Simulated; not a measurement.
# Ag on ScAl3 (111)

This session takes ScAl3 and sets out to prepare the clean (111) slab, then compare the adsorption sites of Ag.

Computed with an electronic-structure code (DFT PBE+D3(BJ), scalar-relativistic, plane waves, PAW, unless a step's input says otherwise).

1 further run of the same task is left out (it didn't finish). Runs told in other sessions of the task aren't counted.

**1. Starting point**

The structure is cubic, space group Pm-3m (No. 221). The conventional cell has a = 4.049 Å, b = 4.049 Å, c = 4.049 Å, α = 90.00°, β = 90.00°, γ = 90.00°. Sc (site symmetry m-3m) has 12 Al at 2.86 Å in its first shell of neighbours. Around Al (site symmetry 4/mmm) lie 4 Sc at 2.86 Å and 8 Al at 2.86 Å.

As a file:

```xyz
4
Lattice="4.0488 0.0000 0.0000 0.0000 4.0488 0.0000 0.0000 0.0000 4.0488" Properties=species:S:1:pos:R:3 pbc="T T T"
Sc    0.0000    0.0000    0.0000
Al    2.0244    0.0000    2.0244
Al    0.0000    2.0244    2.0244
Al    2.0244    2.0244    0.0000
```

It goes back to an entry of the Materials Project.

It is the result of an earlier relaxation at this level (volume 16.59 Å³/atom; gap on the mesh: none (metal)).

**2. Cutting the slab**

Miller indices refer to the conventional cell of the relaxed bulk, Pm-3m (No. 221): a = 4.049 Å, b = 4.049 Å, c = 4.049 Å, α = 90.00°, β = 90.00°, γ = 90.00°.

A (111) slab, 7.0 Å thick as cut, with 17 Å of vacuum; its outer planes are ScAl3 (top) and ScAl3 (bottom).

The slab as cut. Layers, bottom to top:

| plane | atoms per cell | height over the lowest (Å) |
| --- | --- | --- |
| 1 | ScAl3 | 0.00 |
| 2 | ScAl3 | 2.34 |
| 3 | ScAl3 | 4.68 |
| 4 | ScAl3 | 7.01 |

**3. The clean surface, relaxed**

Contents of input.yaml:

```yaml
crystal:
  lattice:
    - [5.725880275, 0.0, 0.0]
    - [-2.8629401375, 4.9587577772, 0.0]
    - [0.0, 0.0, 24.012742501]
  atoms:
    - { symbol: Sc, position: [0.6666666667, 0.3333333333, 0.3539787261] }
    - { symbol: Al, position: [0.1666666667, 0.3333333333, 0.3539787261] }
    - { symbol: Al, position: [0.1666666667, 0.8333333333, 0.3539787261] }
    - { symbol: Al, position: [0.6666666667, 0.8333333333, 0.3539787261] }
    - { symbol: Sc, position: [0.3333333333, 0.6666666667, 0.451326242] }
    - { symbol: Al, position: [0.8333333333, 0.6666666667, 0.451326242] }
    - { symbol: Al, position: [0.8333333333, 0.1666666667, 0.451326242] }
    - { symbol: Al, position: [0.3333333333, 0.1666666667, 0.451326242] }
    - { symbol: Sc, position: [0.0, 0.0, 0.548673758] }
    - { symbol: Al, position: [0.5, 0.0, 0.548673758] }
    - { symbol: Al, position: [0.5, 0.5, 0.548673758] }
    - { symbol: Al, position: [0.0, 0.5, 0.548673758] }
    - { symbol: Sc, position: [0.6666666667, 0.3333333333, 0.6460212739] }
    - { symbol: Al, position: [0.1666666667, 0.3333333333, 0.6460212739] }
    - { symbol: Al, position: [0.1666666667, 0.8333333333, 0.6460212739] }
    - { symbol: Al, position: [0.6666666667, 0.8333333333, 0.6460212739] }
basis:
  ecutwfc: 420
kpoints:
  mp_grid: { grid: [6, 6, 1] }
hamiltonian:
  xc: pbe
  dispersion: d3bj
scf:
  occupations: { method: gaussian, width: 0.1 }
output:
  forces: true
  eigenvalues: true
  write_density: true
  write_potential: true
  elf: true
  volumetric_format: npy
relax:
  adjacent_minimum: "off"
  f_tol: 0.03
  max_steps: 70
  constraints: [{ sites: [0, 1, 2, 3, 4, 5, 6, 7] }]
efield:
  axis: 3
  dipole_correction: true
  ramp_width: 0.04
```

The run is started by

```
$ dft run input.yaml --threads 2 --pin off --max-ram 5120MiB --backend cpu --events-out ev --progress --plain --runs-dir out
```

The log of the run:

```text
Warning: RAYON_NUM_THREADS=2 ignored (pool sized by the plan → 2); use --threads N
Engine: dft, x86_64-unknown-linux-gnu
Pseudopotentials: kind: paw
Pseudopotential: Sc, paw, valence charge 11, recommended cutoff 420 eV (normal), Sc.paw
Pseudopotential: Al, paw, valence charge 3, recommended cutoff 420 eV (normal), Al.paw
Functional definition: PBE
  parameter kappa = 0.804
  parameter beta = 0.06672455060314922
  exchange = pbe_x(kappa = kappa, mu = beta*pi^2/3)
  correlation = pbe_c(beta = beta)
Crystal: 16 atoms, lattice volume = 681.800 Å³
Basis set: ecut = 420 eV, 13437 PW (Γ), exchange–correlation on 80×80×324 points (8 copies of the dense FFT grid, shifted against one another)
Bands: 56, of which v1, the nominal top of the filled ones, is band 40 counted from 1 (39 counted from 0)
Symmetry: 6 space group operations
k-points: 7 of 36 (time reversal used)
Non-local potential: Sc, projectors of the file, l = 0: 3, l = 1: 2, l = 2: 3, l = 3: 1
Non-local potential: Al, projectors of the file, l = 0: 2, l = 1: 2, l = 2: 1
PAW form: soft (Blöchl's): semilocal exchange-correlation on the pseudo side does not see the compensation charge
PAW one-centre angular grid: Sc, 590 points (default); XC on 64 Gauss nodes
PAW one-centre angular grid: Al, 110 points (default); XC on 64 Gauss nodes
Initial density: superposition of atomic densities (neutral atoms: chi_scale 0, normalization atom), corrected by the library's trained network
Initial wavefunctions: pseudopotential atomic-orbital guess
Functional: x = pbe(κ = 0.804, μ = 0.2195149727645171), c = pbe(β = 0.06672455060314922)
SCF iter   1: F=—  HF=-15000.428698 eV  |F-HF|=—  |Δ(HF+E_count)|=         —  Δρ=2.25e-3  dr2=9.28e-2  ethr=1.77e-3  p=0.000 e·Å  D=8.12e-14 V/Å  ΔV_dip=-0.00 eV  dr2_dipole=8.31e-7  V_vac-E_F(+/−)=4.16/4.16 eV  ⟨swp⟩=12.3  Hψ=2392  notcnv=0
efield: sawtooth ramp at fractional position 0.9800 (placed from the atoms, in the widest stretch of the axis that holds none; the zero of the levels goes with the place), width 0.0400; the density the first Hamiltonian is built on has a dipole p = 0.000 e·Å; the dipole correction subtracts the counter field D = 8.12e-14 V/Å, which shifts the + side's vacuum level by -0.00 eV against the − side's; the planar-averaged density in the ramp window peaks in size at 7.0e-6 e/Å³
preconditioner: auto → LDOS  [metal: Δε(μ)=0.014 eV  Ē_g=5.150 eV  σ=0.100 eV  W_gap=0.08  n_scr=80 (ndim 8)  ℏωp=9.9 eV  f_vac=0.515  D(μ)=8.70/eV (n_scr^D=52)  β→1.0]
SCF iter   2: F=—  HF=-15000.425565 eV  |F-HF|=—  |Δ(HF+E_count)|=   3.13e-3  Δρ=1.19e-3  dr2=2.72e-2  ethr=1.16e-4  p=-0.000 e·Å  D=-3.39e-5 V/Å  ΔV_dip=0.00 eV  dr2_dipole=6.26e-6  V_vac-E_F(+/−)=4.21/4.21 eV  ⟨swp⟩=2.6  Hψ=704  notcnv=0  defer=19
SCF iter   3: F=—  HF=-15000.420408 eV  |F-HF|=—  |Δ(HF+E_count)|=   5.16e-3  Δρ=3.98e-4  dr2=2.79e-3  ethr=3.39e-5  p=-0.000 e·Å  D=-1.08e-5 V/Å  ΔV_dip=0.00 eV  dr2_dipole=3.42e-8  V_vac-E_F(+/−)=4.19/4.19 eV  ⟨swp⟩=2.0  Hψ=542  notcnv=0  defer=19
SCF iter   4: F=—  HF=-15000.420327 eV  |F-HF|=—  |Δ(HF+E_count)|=   8.07e-5  Δρ=1.34e-4  dr2=1.55e-4  ethr=3.48e-6  p=0.000 e·Å  D=1.53e-6 V/Å  ΔV_dip=-0.00 eV  dr2_dipole=2.00e-8  V_vac-E_F(+/−)=4.18/4.18 eV  ⟨swp⟩=2.4  Hψ=576  notcnv=0  defer=14
iter 5 did not close the SCF: its close was put off for the readings that it lacked (scf_convergence_deferred on its scf_iter line)
SCF iter   5: F=-15000.420325 eV  HF=-15000.420327 eV  |F-HF|=2.48e-6  |Δ(HF+E_count)|=   5.24e-7  Δρ=3.89e-5  dr2=2.00e-5  ethr=1.94e-7  p=0.000 e·Å  D=1.06e-6 V/Å  ΔV_dip=-0.00 eV  dr2_dipole=5.60e-10  V_vac-E_F(+/−)=4.18/4.18 eV  ⟨swp⟩=2.0  Hψ=574  notcnv=0  defer=12
SCF iter   6: F=-15000.420332 eV  HF=-15000.420332 eV  |F-HF|=4.97e-7  |Δ(HF+E_count)|=   5.10e-6  Δρ=1.38e-5  dr2=2.54e-6  ethr=2.50e-8  p=-0.000 e·Å  D=-1.07e-7 V/Å  ΔV_dip=0.00 eV  dr2_dipole=2.11e-9  V_vac-E_F(+/−)=4.18/4.18 eV  ⟨swp⟩=25.1  Hψ=4204  notcnv=0
SCF 1 converged in 6 iterations: F = -15000.420332 eV  dr2 = 2.54e-6
relax step   1: F+E_penalty+E_count = -15000.42033199 eV  Δ(F+E_penalty+E_count) = +0.000e0 eV  max|allowed force component| = 7.328e-1 eV/Å  Δτ_max = 0.0000 Å  (6 SCF iters, dr2 threshold 2.25e-5 eV, accepted)
[... 12 lines left out ...]
relax step   2: F+E_penalty+E_count = -15000.52897406 eV  Δ(F+E_penalty+E_count) = -1.086e-1 eV  max|allowed force component| = 6.009e-1 eV/Å  Δτ_max = 0.1946 Å  (6 SCF iters, dr2 threshold 3.36e-5 eV, accepted)
[... 8 lines left out ...]
relax step   3: F+E_penalty+E_count = -15000.55730699 eV  Δ(F+E_penalty+E_count) = -2.833e-2 eV  max|allowed force component| = 3.548e-2 eV/Å  Δτ_max = 0.0608 Å  (5 SCF iters, dr2 threshold 2.26e-5 eV, accepted)
[... 9 lines left out ...]
relax step   4: F+E_penalty+E_count = -15000.55806743 eV  Δ(F+E_penalty+E_count) = -7.604e-4 eV  max|allowed force component| = 2.664e-3 eV/Å  Δτ_max = 0.0150 Å  (6 SCF iters, accepted)
SCF converged after 6 iterations
Free energy (F): -15000.558067 eV
Harris-Foulkes:  -15000.558067 eV  (|F-HF|=1.13e-8)
Internal energy: -15000.519283 eV  (E = F + TS)
E sigma→0 (E₀):  -15000.538675 eV
Entropy (-TS):   -0.038784 eV (-2.424 meV/atom)
Fermi energy:    1.134922 eV
Dipole field:    D = -0.001488 V/Å  (p = -0.005607 e·Å, saw-weighted, corrected)
Work function:   Φ+ = 4.2474 eV   Φ− = 4.2117 eV
Levels:          The Fermi level and band energies are counted from a zero that moves with the ramp; work functions are not
--- Per-component energies (eV) ---
  E_band       = -1127.285475
  E_kinetic    = 1321.721995
  E_local      = -34552.015154  (includes V_loc(G=0)·N_el)
  E_nonlocal   = 461.445352
  E_hartree    = 16508.851348
  E_xc         = -893.642320
  E_vxc        = -863.351129  (∫ρ·V_xc dr)
  E_paw        = -9433.556476  (= ΣΔE_a)
  E_vpaw       = -512.786448  (= ΣTr[D̂ρ^β])
  E_aug_tail   = 0.000014  (compensation charges beyond the density's cutoff)
  E_efield     = 0.000004  (sawtooth field / dipole correction)
  E_vefield    = 0.003425  (∫n·V_field dr)
  E_ewald      = 11591.303504
  E_disp       = -4.627550  (pairwise vdW)
  E_smearing   = -0.038784  (= −TS)
  E_closure    = -0.000000  (closes the sum)
  Σ components = -15000.558067   (vs F -15000.558067, Δ=0.00e0)
--- Forces (eV/Å), atoms counted from 1 ---
  atom   1  Sc     0.00000000    -0.00000000     0.24017905
  atom   2  Al     0.00000000    -0.26555029    -0.45620412
  atom   3  Al    -0.22997330     0.13277515    -0.45620412
  atom   4  Al     0.22997330     0.13277515    -0.45620412
  atom   5  Sc     0.00000000     0.00000000     1.01343878
  atom   6  Al     0.00000000     0.17199615     0.03964527
  atom   7  Al     0.14895303    -0.08599807     0.03964527
  atom   8  Al    -0.14895303    -0.08599807     0.03964527
  atom   9  Sc     0.00000000     0.00000000    -0.00108469
  atom  10  Al    -0.00000000     0.00164428    -0.00266427
  atom  11  Al     0.00142398    -0.00082214    -0.00266427
  atom  12  Al    -0.00142398    -0.00082214    -0.00266427
  atom  13  Sc     0.00000000     0.00000000    -0.00206488
  atom  14  Al    -0.00000000    -0.00204241     0.00241678
  atom  15  Al    -0.00176878     0.00102121     0.00241678
  atom  16  Al     0.00176878     0.00102121     0.00241678
  max |Σ_I F_I| component: 4.93e-5 eV/Å
--- Band table (eV; the first three rows and the last of 7) ---
  k-point 0: bands = ["-47.9758", "-47.8493", "-47.8144", "-47.7761", "-26.7800", "-26.6604", "-26.6022", "-26.6022", "-26.5289", "-26.5289", "-26.5094", "-26.4948", "-26.4948", "-26.4863", "-26.4738", "-26.4738", "-8.3800", "-7.3744", "-5.9203", "-4.3483", "-3.2816", "-3.2816", "-2.8886", "-2.8886", "-2.6692", "-2.1893", "-2.1893", "-2.1849", "-1.6749", "-1.5499", "-1.5499", "-1.1028", "-0.9262", "-0.9262", "-0.8018", "-0.2264", "-0.2264", "0.0329", "1.1616", "1.1616", "1.2231", "1.2231", "1.8164", "1.9226", "1.9226", "1.9848", "1.9848", "2.7429", "3.0086", "3.0858", "3.1113", "3.1113", "3.4743", "3.7597", "3.7603", "3.7603"]
[... 3 lines left out ...]
--- Relaxed structure (4 steps of the walk, 4 accepted, 0 SCFs on fresh bases) ---
  F+E_penalty+E_count = -15000.55806743 eV   max|allowed force component| = 2.664e-3 eV/Å
  atoms:
    - { symbol: Sc, position: [0.6666666666666666, 0.3333333333333333, 0.35397872610000003] }
    - { symbol: Al, position: [0.16666666666666666, 0.3333333333333333, 0.35397872610000003] }
    - { symbol: Al, position: [0.16666666666666663, 0.8333333333333334, 0.35397872610000003] }
    - { symbol: Al, position: [0.6666666666666667, 0.8333333333333334, 0.35397872610000003] }
    - { symbol: Sc, position: [0.33333333333333326, 0.6666666666666666, 0.45132624200000004] }
    - { symbol: Al, position: [0.8333333333333335, 0.6666666666666666, 0.45132624200000004] }
    - { symbol: Al, position: [0.8333333333333335, 0.16666666666666666, 0.45132624200000004] }
    - { symbol: Al, position: [0.3333333333333333, 0.16666666666666666, 0.45132624200000004] }
    - { symbol: Sc, position: [-1.619542540787864e-17, -6.94823983260999e-18, 0.5486216067623703] }
    - { symbol: Al, position: [0.4968699663518729, -0.006260067296254147, 0.5512362012726831] }
    - { symbol: Al, position: [0.49686996635187286, 0.503130033648127, 0.5512362012726831] }
    - { symbol: Al, position: [0.00626006729625414, 0.503130033648127, 0.5512362012726831] }
    - { symbol: Sc, position: [0.6666666666666666, 0.3333333333333333, 0.6465149709336803] }
    - { symbol: Al, position: [0.16825089774150329, 0.33650179548300657, 0.6535419568226478] }
    - { symbol: Al, position: [0.16825089774150326, 0.8317491022584967, 0.6535419568226478] }
    - { symbol: Al, position: [0.6634982045169935, 0.8317491022584967, 0.6535419568226478] }
```

Wall time 85 s (2 threads of Intel Xeon at 2.50GHz (Skylake/Cascade Lake), shared host); peak memory 0.95 GiB.

The steps of the relaxation:

```
step  energy from step 1 (eV/cell)  largest force component (eV/Å)
   1                        0.0000                          0.7328
   2                       -0.1086                          0.6009
   3                       -0.1370                          0.0355
   4                       -0.1377                          0.0027
```

Step 1 is the start.

The cell repeats along c, and a dipole correction in the vacuum removes the field between the copies.

Atoms 1, 2, 3, 4, 5, 6, 7, 8 (counted from 1; the input counts from 0) are held at their places.

This gives work function 4.25 eV (top face), 4.21 eV (bottom face); dipole along +c -0.006 e·Å per cell.

Plane-averaged electrostatic potential energy of an electron across the slab, counted from the Fermi level:

z (Å), V (eV) and a bar:
```
     2.67       4.21 ##############################
     2.96       4.21 ##############################
     3.56       4.21 ##############################
     3.85       4.21 ##############################
     4.15       4.21 ##############################
     4.74       4.21 ##############################
     5.04       4.20 ##############################
     5.34       4.19 ##############################
     5.63       4.16 ##############################
     6.23       4.00 #############################
     6.52       3.78 #############################
     6.82       3.33 ############################
     7.41       0.68 ######################
     7.71      -2.74 ###############
     8.00      -6.77 ######
     8.60      -9.45 
     8.89      -7.86 ####
     9.19      -4.46 ###########
     9.78      -0.82 ###################
    10.08      -3.58 #############
    10.38      -7.34 #####
    10.67      -9.46 
    11.27      -7.69 ####
    11.56      -4.00 ############
    11.86      -0.82 ###################
    12.45      -3.42 #############
    12.75      -7.41 #####
    13.04      -9.54 
    13.64      -7.53 ####
    13.93      -4.03 ############
    14.23      -0.75 ###################
    14.53      -0.26 ####################
    15.12      -6.82 ######
    15.42      -9.22 #
    15.71      -9.14 #
    16.30      -4.47 ###########
    16.60      -0.63 ###################
    16.90       1.80 #########################
    17.49       3.66 #############################
    17.79       3.96 #############################
    18.08       4.11 ##############################
    18.68       4.22 ##############################
    18.97       4.23 ##############################
    19.27       4.24 ##############################
    19.57       4.24 ##############################
    20.16       4.25 ##############################
    20.46       4.25 ##############################
    20.75       4.25 ##############################
    21.34       4.25 ##############################
    21.64       4.25 ##############################
```

Density in a lattice plane of the grid's cell (edges 5.73 and 24.01 Å, at 0.333 of the third edge), which holds Sc and Al.

Ten even steps from ' ' (0.00 e/Å³) to '@' (7.32 e/Å³):
```
            
            
            
            
            
            
        @@  
            
            
            
            
            
        @@  
            
            
            
            
            
            
            
```
Columns run along the first of these edges and rows up along the second, over one cell in 6 and 20 even steps from the bottom left corner. Atoms in the plane (fractional): Sc at (0.67, 0.35), Al at (0.17, 0.35), Sc at (0.67, 0.65), Al at (0.17, 0.65).

ELF in the same plane.

Ten even steps from ' ' (0.00) to '@' (0.76):
```
            
            
            
            
::::::      
@@%%@@..  ..
@@++%%--..--
%%##%%==..==
######%%**%%
%%++%%**..**
######%%##%%
%%%%%%--..--
@@==@@--..--
@@%%@@..  ..
......      
            
            
            
            
            
```
Columns run along the first of these edges and rows up along the second, over one cell in 6 and 20 even steps from the bottom left corner. Atoms in the plane (fractional): Sc at (0.67, 0.35), Al at (0.17, 0.35), Sc at (0.67, 0.65), Al at (0.17, 0.65).

Both are smooth fields of the valence electrons: close to the nuclei they are not physical.

Outside the cores ELF peaks at 0.84 beside Al, off the lines to its neighbours, 1.1 Å from Al; 0.74 on the Al–Al line, 1.1 Å from Al.

**4. The same system, input altered**

input.yaml: that of step 3 with these lines changed.

```diff
@@ -27,3 +27,3 @@
 hamiltonian:
-  xc: pbe
+  xc: gga
   dispersion: d3bj
@@ -31,2 +31,3 @@
   occupations: { method: gaussian, width: 0.1 }
+  max_iter: 80
 output:
@@ -34,6 +35,2 @@
   eigenvalues: true
-  write_density: true
-  write_potential: true
-  elf: true
-  volumetric_format: npy
 relax:
```

The run is started by

```
$ dft run input.yaml --threads 2 --pin off --max-ram 5120MiB --backend cpu --events-out ev --progress --plain --runs-dir out
```

The log of the run:

```text
Error: YAML parse error: error: line 28 column 7: hamiltonian.xc: unknown variant `gga`, expected one of `lda`, `lda-pw`, `pw92`, `pbe`, `pbesol`, `rpbe`, `revpbe`, `blyp`, `pbe0`, `revpbe0`, `b3lyp`, `b3lyp5`, `hse06`, `wpbeh`, `hiss`, `lc_wpbe`, `cam_b3lyp`, `hf`, `r2scan`, `r2scanh`, `r2scan0`, `r2scan50`
  --> <input>:28:7
   |
26 |   mp_grid: { grid: [6, 6, 1] }
27 | hamiltonian:
28 |   xc: gga
   |       ^ hamiltonian.xc: unknown variant `gga`, expected one of `lda`, `lda-pw`, `pw92`, `pbe`, `pbesol`, `rpbe`, `revpbe`, `blyp`, `pbe0`, `revpbe0`, `b3lyp`, `b3lyp5`, `hse06`, `wpbeh`, `hiss`, `lc_wpbe`, `cam_b3lyp`, `hf`, `r2scan`, `r2scanh`, `r2scan0`, `r2scan50`
29 |   dispersion: d3bj
30 | scf:
   |
```

Run time: 0.03 s. Hardware: 2 threads of Intel Xeon at 2.50GHz (Skylake/Cascade Lake), shared host; peak memory 0.026 GiB.

**5. What went wrong**

The run ended at the input check. Its message: «line 28 column 7: hamiltonian.xc: unknown variant `gga`, expected one of `lda`, `lda-pw`, `pw92`, `pbe`, `pbesol`, `rpbe`, `revpbe`, `blyp`, ...»

In the input, hamiltonian.xc is gga. No functional of that name is defined in this program.

Remedy: set hamiltonian.xc to pbe. Any name on the list would pass the check; a listed functional of a like name need not be the same functional.

(Continued in part 2 of 4.)
